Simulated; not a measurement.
# GaN: a N vacancy

Aim: put a N vacancy into a supercell of GaN (F-43m host), relax it, and see where its spin, its levels and any extra charge sit.

Method: DFT PBE, scalar-relativistic, plane waves, PAW.

## Step 1: Starting point

Symmetry: F-43m, No. 216, cubic system. Conventional cell: a = 4.507 Å, b = 4.507 Å, c = 4.507 Å, α = 90.00°, β = 90.00°, γ = 90.00°. Ga (site symmetry -43m) has 4 N at 1.95 Å in its first shell of neighbours. N (site symmetry -43m) is surrounded by 4 Ga at 1.95 Å.

Structure file:

```xyz
54
Lattice="0.0000 6.7605 6.7605 6.7605 0.0000 6.7605 6.7605 6.7605 0.0000" Properties=species:S:1:pos:R:3 pbc="T T T"
Ga    0.0000    0.0000    0.0000
Ga    2.2535    2.2535    0.0000
Ga    4.5070    4.5070    0.0000
Ga    2.2535    0.0000    2.2535
Ga    4.5070    2.2535    2.2535
Ga    6.7605    4.5070    2.2535
Ga    4.5070    0.0000    4.5070
Ga    6.7605    2.2535    4.5070
Ga    9.0140    4.5070    4.5070
Ga    0.0000    2.2535    2.2535
Ga    2.2535    4.5070    2.2535
Ga    4.5070    6.7605    2.2535
Ga    2.2535    2.2535    4.5070
Ga    4.5070    4.5070    4.5070
Ga    6.7605    6.7605    4.5070
Ga    4.5070    2.2535    6.7605
Ga    6.7605    4.5070    6.7605
Ga    9.0140    6.7605    6.7605
Ga    0.0000    4.5070    4.5070
Ga    2.2535    6.7605    4.5070
Ga    4.5070    9.0140    4.5070
Ga    2.2535    4.5070    6.7605
Ga    4.5070    6.7605    6.7605
Ga    6.7605    9.0140    6.7605
Ga    4.5070    4.5070    9.0140
Ga    6.7605    6.7605    9.0140
Ga    9.0140    9.0140    9.0140
N     3.3803    3.3803    3.3803
N     5.6337    5.6337    3.3803
N     7.8873    7.8873    3.3803
N     5.6337    3.3803    5.6337
N     7.8872    5.6337    5.6337
N    10.1408    7.8873    5.6337
N     7.8873    3.3803    7.8873
N    10.1408    5.6337    7.8873
N    12.3943    7.8873    7.8873
N     3.3803    5.6337    5.6337
N     5.6337    7.8872    5.6337
N     7.8873   10.1408    5.6337
N     5.6337    5.6337    7.8872
N     7.8872    7.8872    7.8872
N    10.1408   10.1408    7.8872
N     7.8873    5.6337   10.1408
N    10.1408    7.8872   10.1408
N    12.3943   10.1408   10.1408
N     3.3803    7.8873    7.8873
N     5.6337   10.1408    7.8873
N     7.8873   12.3943    7.8873
N     5.6337    7.8873   10.1408
N     7.8872   10.1408   10.1408
N    10.1408   12.3943   10.1408
N     7.8873    7.8873   12.3943
N    10.1408   10.1408   12.3943
N    12.3943   12.3943   12.3943
```

The runs take a perfect supercell of 54 atoms; the defect goes to fractional position (0.250, 0.250, 0.250).

## Step 2: The perfect supercell

input.yaml reads:

```yaml
crystal:
  lattice:
    - [0.0, 6.760502, 6.760502]
    - [6.760502, 0.0, 6.760502]
    - [6.760502, 6.760502, 0.0]
  atoms:
    - { symbol: Ga, position: [0.0, 0.0, 0.0] }
    - { symbol: Ga, position: [0.0, 0.0, 0.333333] }
    - { symbol: Ga, position: [0.0, 0.0, 0.666667] }
    - { symbol: Ga, position: [0.0, 0.333333, 0.0] }
    - { symbol: Ga, position: [0.0, 0.333333, 0.333333] }
    - { symbol: Ga, position: [0.0, 0.333333, 0.666667] }
    - { symbol: Ga, position: [0.0, 0.666667, 0.0] }
    - { symbol: Ga, position: [0.0, 0.666667, 0.333333] }
    - { symbol: Ga, position: [0.0, 0.666667, 0.666667] }
    - { symbol: Ga, position: [0.333333, 0.0, 0.0] }
    - { symbol: Ga, position: [0.333333, 0.0, 0.333333] }
    - { symbol: Ga, position: [0.333333, 0.0, 0.666667] }
    - { symbol: Ga, position: [0.333333, 0.333333, 0.0] }
    - { symbol: Ga, position: [0.333333, 0.333333, 0.333333] }
    - { symbol: Ga, position: [0.333333, 0.333333, 0.666667] }
    - { symbol: Ga, position: [0.333333, 0.666667, 0.0] }
    - { symbol: Ga, position: [0.333333, 0.666667, 0.333333] }
    - { symbol: Ga, position: [0.333333, 0.666667, 0.666667] }
    - { symbol: Ga, position: [0.666667, 0.0, 0.0] }
    - { symbol: Ga, position: [0.666667, 0.0, 0.333333] }
    - { symbol: Ga, position: [0.666667, 0.0, 0.666667] }
    - { symbol: Ga, position: [0.666667, 0.333333, 0.0] }
    - { symbol: Ga, position: [0.666667, 0.333333, 0.333333] }
    - { symbol: Ga, position: [0.666667, 0.333333, 0.666667] }
    - { symbol: Ga, position: [0.666667, 0.666667, 0.0] }
    - { symbol: Ga, position: [0.666667, 0.666667, 0.333333] }
    - { symbol: Ga, position: [0.666667, 0.666667, 0.666667] }
    - { symbol: "N", position: [0.25, 0.25, 0.25] }
    - { symbol: "N", position: [0.25, 0.25, 0.583333] }
    - { symbol: "N", position: [0.25, 0.25, 0.916667] }
    - { symbol: "N", position: [0.25, 0.583333, 0.25] }
    - { symbol: "N", position: [0.25, 0.583333, 0.583333] }
    - { symbol: "N", position: [0.25, 0.583333, 0.916667] }
    - { symbol: "N", position: [0.25, 0.916667, 0.25] }
    - { symbol: "N", position: [0.25, 0.916667, 0.583333] }
    - { symbol: "N", position: [0.25, 0.916667, 0.916667] }
    - { symbol: "N", position: [0.583333, 0.25, 0.25] }
    - { symbol: "N", position: [0.583333, 0.25, 0.583333] }
    - { symbol: "N", position: [0.583333, 0.25, 0.916667] }
    - { symbol: "N", position: [0.583333, 0.583333, 0.25] }
    - { symbol: "N", position: [0.583333, 0.583333, 0.583333] }
    - { symbol: "N", position: [0.583333, 0.583333, 0.916667] }
    - { symbol: "N", position: [0.583333, 0.916667, 0.25] }
    - { symbol: "N", position: [0.583333, 0.916667, 0.583333] }
    - { symbol: "N", position: [0.583333, 0.916667, 0.916667] }
    - { symbol: "N", position: [0.916667, 0.25, 0.25] }
    - { symbol: "N", position: [0.916667, 0.25, 0.583333] }
    - { symbol: "N", position: [0.916667, 0.25, 0.916667] }
    - { symbol: "N", position: [0.916667, 0.583333, 0.25] }
    - { symbol: "N", position: [0.916667, 0.583333, 0.583333] }
    - { symbol: "N", position: [0.916667, 0.583333, 0.916667] }
    - { symbol: "N", position: [0.916667, 0.916667, 0.25] }
    - { symbol: "N", position: [0.916667, 0.916667, 0.583333] }
    - { symbol: "N", position: [0.916667, 0.916667, 0.916667] }
basis:
  ecutwfc: 420
  fft_grid_basis: typed
kpoints:
  mp_grid: { grid: [2, 2, 2] }
hamiltonian:
  xc: pbe
  pseudopotentials: { kind: paw }
scf:
  occupations: { method: gaussian, width: 0.05 }
output:
  forces: true
  stress: false
  eigenvalues: true
  bader: false
  write_density: true
  volumetric_format: npy
```

Command:

```
dft run input.yaml --threads 8 --pin off --max-ram 16384MiB --backend cpu --events-out ev --progress --plain --runs-dir out
```

Output, cut to the lines that bear on the results:

```text
Warning: the atoms were moved onto the symmetric positions of the space group found under crystal.symmetry.tolerance 1.0e-5 (fractional; no operation is sought that the atoms, as they stand in a round, miss by more than twice it, and no atom is moved by as much as it), and the run uses [...]
Warning: RAYON_NUM_THREADS=8 ignored (pool sized by the plan → 8); use --threads N
[...]
Pseudopotentials: kind: paw
Pseudopotential: Ga, paw, valence charge 13, recommended cutoff 420 eV (normal), Ga.paw
Pseudopotential: N, paw, valence charge 5, recommended cutoff 420 eV (normal), N.paw
Functional definition: PBE
[...]
Crystal: 54 atoms, lattice volume = 617.969 Å³
Basis set: ecut = 420 eV, 12039 PW (Γ), exchange–correlation on 128×128×128 points (8 copies of the dense FFT grid, shifted against one another)
[...]
k-points: 3 of 8
[...]
SCF iter   1: F=—  HF=-112533.120438 eV  |F-HF|=—  |Δ(HF+E_count)|=         —  Δρ=6.25e-4  dr2=7.22e-4  ethr=1.77e-3  ⟨swp⟩=5.3  Hψ=2970  notcnv=0  defer=21
[...]
SCF iter   7: F=-112533.127522 eV  HF=-112533.127522 eV  |F-HF|=6.24e-9  |Δ(HF+E_count)|=   3.44e-7  Δρ=1.38e-6  dr2=1.01e-8  ethr=2.06e-11  ⟨swp⟩=9.3  Hψ=3061  notcnv=0
[...]
SCF converged after 7 iterations
Free energy (F): -112533.127522 eV
[...]
E sigma→0 (E₀):  -112533.127522 eV
Fermi energy:    10.513065 eV
[...]
--- Forces (eV/Å), atoms counted from 1 ---
  atom   1  Ga    -0.00000000     0.00000000     0.00000000
  atom   2  Ga    -0.00000000     0.00000000     0.00000000
  atom   3  Ga    -0.00000000     0.00000000     0.00000000
  atom   4  Ga    -0.00000000     0.00000000    -0.00000000
  atom   5  Ga    -0.00000000     0.00000000     0.00000000
  atom   6  Ga    -0.00000000     0.00000000    -0.00000000
  atom   7  Ga     0.00000000     0.00000000     0.00000000
  atom   8  Ga    -0.00000000     0.00000000    -0.00000000
[...]
--- Band table (eV) ---
[...]
```

Wall time 4.7 s (8 threads of Arm Neoverse V2, shared host); peak memory 2.8 GiB.

## Step 3: Relaxing the defect cell

Atoms within 3.2 Å of the site are nudged at random by about 0.03 Å, and the nearest get small starting moments, so that symmetry and spin can break.

input.yaml reads:

```yaml
crystal:
  lattice:
    - [0.0, 6.760502, 6.760502]
    - [6.760502, 0.0, 6.760502]
    - [6.760502, 6.760502, 0.0]
  atoms:
    - { symbol: Ga, position: [0.0, 0.0, 0.0] }
    - { symbol: Ga, position: [0.0, 0.0, 0.333333] }
    - { symbol: Ga, position: [0.0, 0.0, 0.666667] }
    - { symbol: Ga, position: [0.0, 0.333333, 0.0] }
    - { symbol: Ga, position: [0.0018082198, 0.3306056885, 0.3343764456], spin: 0.5 }
    - { symbol: Ga, position: [0.0, 0.333333, 0.666667] }
    - { symbol: Ga, position: [0.0, 0.666667, 0.0] }
    - { symbol: Ga, position: [0.0, 0.666667, 0.333333] }
    - { symbol: Ga, position: [0.0, 0.666667, 0.666667] }
    - { symbol: Ga, position: [0.333333, 0.0, 0.0] }
    - { symbol: Ga, position: [0.3270132988, 0.0028083924, 0.3343678338], spin: 0.5 }
    - { symbol: Ga, position: [0.333333, 0.0, 0.666667] }
    - { symbol: Ga, position: [0.3360373386, 0.3313953238, -0.0002305178], spin: 0.5 }
    - { symbol: Ga, position: [0.3278192594, 0.3351757228, 0.3328459954], spin: 0.5 }
    - { symbol: Ga, position: [0.333333, 0.333333, 0.666667] }
    - { symbol: Ga, position: [0.333333, 0.666667, 0.0] }
    - { symbol: Ga, position: [0.333333, 0.666667, 0.333333] }
    - { symbol: Ga, position: [0.333333, 0.666667, 0.666667] }
    - { symbol: Ga, position: [0.666667, 0.0, 0.0] }
    - { symbol: Ga, position: [0.666667, 0.0, 0.333333] }
    - { symbol: Ga, position: [0.666667, 0.0, 0.666667] }
    - { symbol: Ga, position: [0.666667, 0.333333, 0.0] }
    - { symbol: Ga, position: [0.666667, 0.333333, 0.333333] }
    - { symbol: Ga, position: [0.666667, 0.333333, 0.666667] }
    - { symbol: Ga, position: [0.666667, 0.666667, 0.0] }
    - { symbol: Ga, position: [0.666667, 0.666667, 0.333333] }
    - { symbol: Ga, position: [0.666667, 0.666667, 0.666667] }
    - { symbol: "N", position: [0.2543486522, 0.2471291292, 0.5835432643] }
    - { symbol: "N", position: [0.2516092724, 0.2482539289, 0.9188560544] }
    - { symbol: "N", position: [0.24948645, 0.5777069952, 0.2502516864] }
    - { symbol: "N", position: [0.25, 0.583333, 0.583333] }
    - { symbol: "N", position: [0.2533510959, 0.5874636888, 0.9142729857] }
    - { symbol: "N", position: [0.2474791491, 0.917532099, 0.2469677915] }
    - { symbol: "N", position: [0.2545588403, 0.91416802, 0.5807478275] }
    - { symbol: "N", position: [0.25, 0.916667, 0.916667] }
    - { symbol: "N", position: [0.5829424613, 0.2501053854, 0.250467807] }
    - { symbol: "N", position: [0.583333, 0.25, 0.583333] }
    - { symbol: "N", position: [0.5844837575, 0.2442710181, 0.9144703271] }
    - { symbol: "N", position: [0.583333, 0.583333, 0.25] }
    - { symbol: "N", position: [0.583333, 0.583333, 0.583333] }
    - { symbol: "N", position: [0.583333, 0.583333, 0.916667] }
    - { symbol: "N", position: [0.5860839309, 0.9151547278, 0.2505994947] }
    - { symbol: "N", position: [0.583333, 0.916667, 0.583333] }
    - { symbol: "N", position: [0.583333, 0.916667, 0.916667] }
    - { symbol: "N", position: [0.9142780888, 0.24847005, 0.2570672106] }
    - { symbol: "N", position: [0.9144562401, 0.2573579744, 0.5784409021] }
    - { symbol: "N", position: [0.916667, 0.25, 0.916667] }
    - { symbol: "N", position: [0.9196633797, 0.5868577339, 0.2435370893] }
    - { symbol: "N", position: [0.916667, 0.583333, 0.583333] }
    - { symbol: "N", position: [0.916667, 0.583333, 0.916667] }
    - { symbol: "N", position: [0.916667, 0.916667, 0.25] }
    - { symbol: "N", position: [0.916667, 0.916667, 0.583333] }
    - { symbol: "N", position: [0.916667, 0.916667, 0.916667] }
magnetization:
  spin_polarized: true
basis:
  ecutwfc: 420
  fft_grid_basis: typed
kpoints:
  mp_grid: { grid: [2, 2, 2] }
hamiltonian:
  xc: pbe
  pseudopotentials: { kind: paw }
scf:
  occupations: { method: gaussian, width: 0.05 }
output:
  forces: true
  stress: false
  eigenvalues: false
  bader: false
  write_density: false
  volumetric_format: npy
  populations: true
relax:
  adjacent_minimum: "off"
  max_steps: 30
  f_tol: 0.05
```

Command:

```
dft run input.yaml --threads 8 --pin off --max-ram 16384MiB --backend cpu --events-out ev --progress --plain --runs-dir out
```

Output:

```text
settings of this run that can trade accuracy for cost: output.eigenvalues: false. Do not mix this run's numbers with those of runs without the same settings; the input reference describes each key
Warning: RAYON_NUM_THREADS=8 ignored (pool sized by the plan → 8); use --threads N
Engine: dft, aarch64-unknown-linux-gnu
Pseudopotentials: kind: paw
Pseudopotential: Ga, paw, valence charge 13, recommended cutoff 420 eV (normal), Ga.paw
Pseudopotential: N, paw, valence charge 5, recommended cutoff 420 eV (normal), N.paw
Functional definition: PBE
  parameter kappa = 0.804
  parameter beta = 0.06672455060314922
  exchange = pbe_x(kappa = kappa, mu = beta*pi^2/3)
  correlation = pbe_c(beta = beta)
Crystal: 53 atoms, lattice volume = 617.969 Å³
Basis set: ecut = 420 eV, 12039 PW (Γ), exchange–correlation on 128×128×128 points (8 copies of the dense FFT grid, shifted against one another)
Bands: 295, of which v1, the nominal top of the filled ones, is band 241 counted from 1 (240 counted from 0)
Symmetry: 1 space group operations
Space group: P1 (ITA 1), of the structure as read, at distance tolerance 8.5e-5 Å
Magnetic group: BNS 1.1 (UNI 1), of the structure as read, at distance tolerance 8.5e-5 Å
k-points: 8
Non-local potential: Ga, projectors of the file, l = 0: 2, l = 1: 2, l = 2: 3, l = 3: 1
Non-local potential: N, projectors of the file, l = 0: 2, l = 1: 2, l = 2: 1
PAW form: soft (Blöchl's): semilocal exchange-correlation on the pseudo side does not see the compensation charge
PAW one-centre angular grid: Ga, 590 points (default); XC on 64 Gauss nodes
PAW one-centre angular grid: N, 110 points (default); XC on 64 Gauss nodes
Initial density: superposition of atomic densities (chi_scale 0.1, normalization cell, long waves kept (reshape's long-wave potential 0.23 eV rms))
Starting moments: Σ|m| = 2 μB on 4 of 53 sites
Initial wavefunctions: pseudopotential atomic-orbital guess
Functional: x = pbe(κ = 0.804, μ = 0.2195149727645171), c = pbe(β = 0.06672455060314922)
SCF iter   1: F=—  HF=-112162.004095 eV  |F-HF|=—  |Δ(HF+E_count)|=         —  Δρ=5.67e-2 (↑5.12e-2 ↓5.67e-2)  dr2=6.15e1  dr2_m=2.08e0  M=0.531 μB ∫|m|=0.548 μB  β_m=0.30  ethr=3.10e-3  ⟨swp⟩=5.6  Hψ=15780  notcnv=0  defer=41
preconditioner: auto → Kerker (q_TF=auto, 2.617 Å⁻¹)  [metal: Δε(μ)=0.005 eV  Ē_g=16.757 eV  σ=0.050 eV  W_gap=0.05  n_scr=168 (ndim 8)  ℏωp=32.8 eV  f_vac=0.000  D(μ)=11.26/eV (n_scr^D=58)]
spin=Collinear: Kerker preconditioning applied to the charge; magnetization (m = ρ↑ − ρ↓) channel mixes plain (no charge-response kernel on spin).
SCF iter   2: F=—  HF=-112151.217322 eV  |F-HF|=—  |Δ(HF+E_count)|=    1.08e1  Δρ=3.61e-2 (↑3.19e-2 ↓3.61e-2)  dr2=2.30e1  dr2_m=1.03e0  M=0.529 μB ∫|m|=0.547 μB  β_m=0.30  ethr=3.10e-3  ⟨swp⟩=2.0  Hψ=6523  notcnv=0  defer=791
SCF iter   3: F=—  HF=-112145.841533 eV  |F-HF|=—  |Δ(HF+E_count)|=    5.38e0  Δρ=1.76e-2 (↑1.59e-2 ↓1.76e-2)  dr2=3.08e0  dr2_m=5.13e-1  M=0.546 μB ∫|m|=0.570 μB  β_m=0.30  ethr=3.10e-3  ⟨swp⟩=2.1  Hψ=8172  notcnv=0  defer=793
SCF iter   4: F=—  HF=-112145.450452 eV  |F-HF|=—  |Δ(HF+E_count)|=   3.91e-1  Δρ=7.72e-3 (↑7.72e-3 ↓7.25e-3)  dr2=3.14e-1  dr2_m=2.57e-1  M=0.608 μB ∫|m|=0.632 μB  β_m=0.30  ethr=6.41e-4  ⟨swp⟩=2.1  Hψ=5419  notcnv=0  defer=792
SCF iter   5: F=—  HF=-112145.503926 eV  |F-HF|=—  |Δ(HF+E_count)|=   5.35e-2  Δρ=6.01e-3 (↑6.01e-3 ↓5.32e-3)  dr2=1.70e-1  dr2_m=1.29e-1  M=0.647 μB ∫|m|=0.675 μB  β_m=0.30  ethr=6.52e-5  ⟨swp⟩=1.0  Hψ=3928  notcnv=0  defer=792
SCF iter   6: F=—  HF=-112145.555083 eV  |F-HF|=—  |Δ(HF+E_count)|=   5.12e-2  Δρ=3.49e-3 (↑3.37e-3 ↓3.49e-3)  dr2=1.16e-2  dr2_m=6.50e-2  M=0.673 μB ∫|m|=0.706 μB  β_m=0.30  ethr=3.53e-5  ⟨swp⟩=3.0  Hψ=7856  notcnv=0  defer=792
Mixer restart at iter 6: flushing history
spin-set hold released at iteration 6 (site moments contracting): the magnetisation degrees of freedom join the quasi-Newton model from the next iteration; the mixer history was flushed
[... 122 lines left out ...]
    - { symbol: Ga, position: [0.6663871414138902, 0.6662103018588359, 0.33352020480840483] }
    - { symbol: Ga, position: [0.6668635803016362, 0.6666664349336059, 0.6665912090190829] }
    - { symbol: N, position: [0.25006962884441447, 0.2498705984210869, 0.5820422898692638] }
    - { symbol: N, position: [0.2500798092413087, 0.24985483753189777, 0.917648634085028] }
    - { symbol: N, position: [0.25007538867585855, 0.582117632417505, 0.24978902928505292] }
    - { symbol: N, position: [0.24999390792763554, 0.5832781855054017, 0.5831826319065241] }
    - { symbol: N, position: [0.25007443581038935, 0.5821162069707718, 0.9176498915850587] }
    - { symbol: N, position: [0.25007745691050765, 0.9177352933835471, 0.24978938670261097] }
    - { symbol: N, position: [0.2500665441146123, 0.917746736848704, 0.5820349742053057] }
    - { symbol: N, position: [0.25013453641491556, 0.916545226355003, 0.9164788533276504] }
    - { symbol: N, position: [0.5823237890604663, 0.2498627007621165, 0.24980597139604288] }
    - { symbol: N, position: [0.5834742474269482, 0.24979064000365725, 0.5831938129239777] }
    - { symbol: N, position: [0.5823332065758366, 0.24987080444315052, 0.9176487599019485] }
    - { symbol: N, position: [0.5834758435288248, 0.5832678981866695, 0.2497110805781131] }
    - { symbol: N, position: [0.583471047290585, 0.583275589356896, 0.5831822417609483] }
    - { symbol: N, position: [0.5835077387922911, 0.5832974608072268, 0.916418409151031] }
    - { symbol: N, position: [0.5823118552768278, 0.9177498712269148, 0.24979120892500162] }
    - { symbol: N, position: [0.5834958471193983, 0.9165019547976603, 0.5832225169184473] }
    - { symbol: N, position: [0.5835043600042162, 0.9164994268737137, 0.9164128356528043] }
    - { symbol: N, position: [0.9179522737650172, 0.24984526172231125, 0.24980324928612108] }
    - { symbol: N, position: [0.9179298657048938, 0.24985578199616915, 0.5820646771746643] }
    - { symbol: N, position: [0.916761431221913, 0.24991221165616073, 0.9164922288277872] }
    - { symbol: N, position: [0.9179454581375575, 0.5821094807175293, 0.24979899834510777] }
    - { symbol: N, position: [0.916696284234281, 0.5832908674868071, 0.5832352135790559] }
    - { symbol: N, position: [0.9167022758285375, 0.5832787856568349, 0.9164292467271908] }
    - { symbol: N, position: [0.916761854392089, 0.9165369244456429, 0.24986234432984988] }
    - { symbol: N, position: [0.9166896341898579, 0.916490108206487, 0.5832331923136579] }
    - { symbol: N, position: [0.9167595297770703, 0.916535785232933, 0.9164866420847791] }
--- Löwdin populations: 53 sites ---
  site symbol       q [e]    m [muB]
     0     Ga     12.2421     0.0006
     1     Ga     12.2442     0.0045
     2     Ga     12.2442     0.0045
     3     Ga     12.2442     0.0045
     4     Ga     12.4425     0.1194
     5     Ga     12.2442     0.0045
     6     Ga     12.2442     0.0045
     7     Ga     12.2442     0.0045
     8     Ga     12.2419     0.0011
     9     Ga     12.2442     0.0045
    10     Ga     12.4428     0.1194
    11     Ga     12.2442     0.0045
    12     Ga     12.4424     0.1194
    13     Ga     12.4425     0.1194
    14     Ga     12.2463     0.0156
    15     Ga     12.2442     0.0045
    16     Ga     12.2463     0.0156
    17     Ga     12.2463     0.0156
    18     Ga     12.2442     0.0045
    19     Ga     12.2442     0.0045
    20     Ga     12.2419     0.0011
    21     Ga     12.2442     0.0045
    22     Ga     12.2463     0.0156
    23     Ga     12.2463     0.0156
    24     Ga     12.2419     0.0011
    25     Ga     12.2463     0.0156
    26     Ga     12.2419     0.0011
    27      N      5.7114     0.0144
    28      N      5.7114     0.0144
    29      N      5.7114     0.0144
    30      N      5.7230     0.0039
    31      N      5.7114     0.0144
    32      N      5.7115     0.0144
    33      N      5.7114     0.0144
    34      N      5.7227     0.0036
    35      N      5.7114     0.0144
    36      N      5.7230     0.0039
    37      N      5.7114     0.0144
    38      N      5.7230     0.0039
    39      N      5.7230     0.0039
    40      N      5.7249     0.0038
    41      N      5.7114     0.0144
    42      N      5.7249     0.0038
    43      N      5.7249     0.0038
    44      N      5.7114     0.0144
    45      N      5.7115     0.0144
    46      N      5.7226     0.0036
    47      N      5.7114     0.0144
    48      N      5.7250     0.0038
    49      N      5.7250     0.0038
    50      N      5.7227     0.0036
    51      N      5.7249     0.0038
    52      N      5.7227     0.0036
  spilling = 0.001959 (of n_electrons = 481.000000)
settings of this run that can trade accuracy for cost: output.eigenvalues: false. Do not mix this run's numbers with those of runs without the same settings; the input reference describes each key
```

Run time: 2.1 min. Hardware: 8 threads of Arm Neoverse V2, shared host; peak memory 7 GiB.

| step | energy from step 1 (eV) | largest force component (eV/Å) |
| --- | --- | --- |
| 1 | 0.000 | 1.033 |
| 2 | -0.226 | 0.503 |
| 3 | -0.311 | 0.053 |
| 4 | -0.312 | 0.002 |

(Continued in part 2 of 3.)
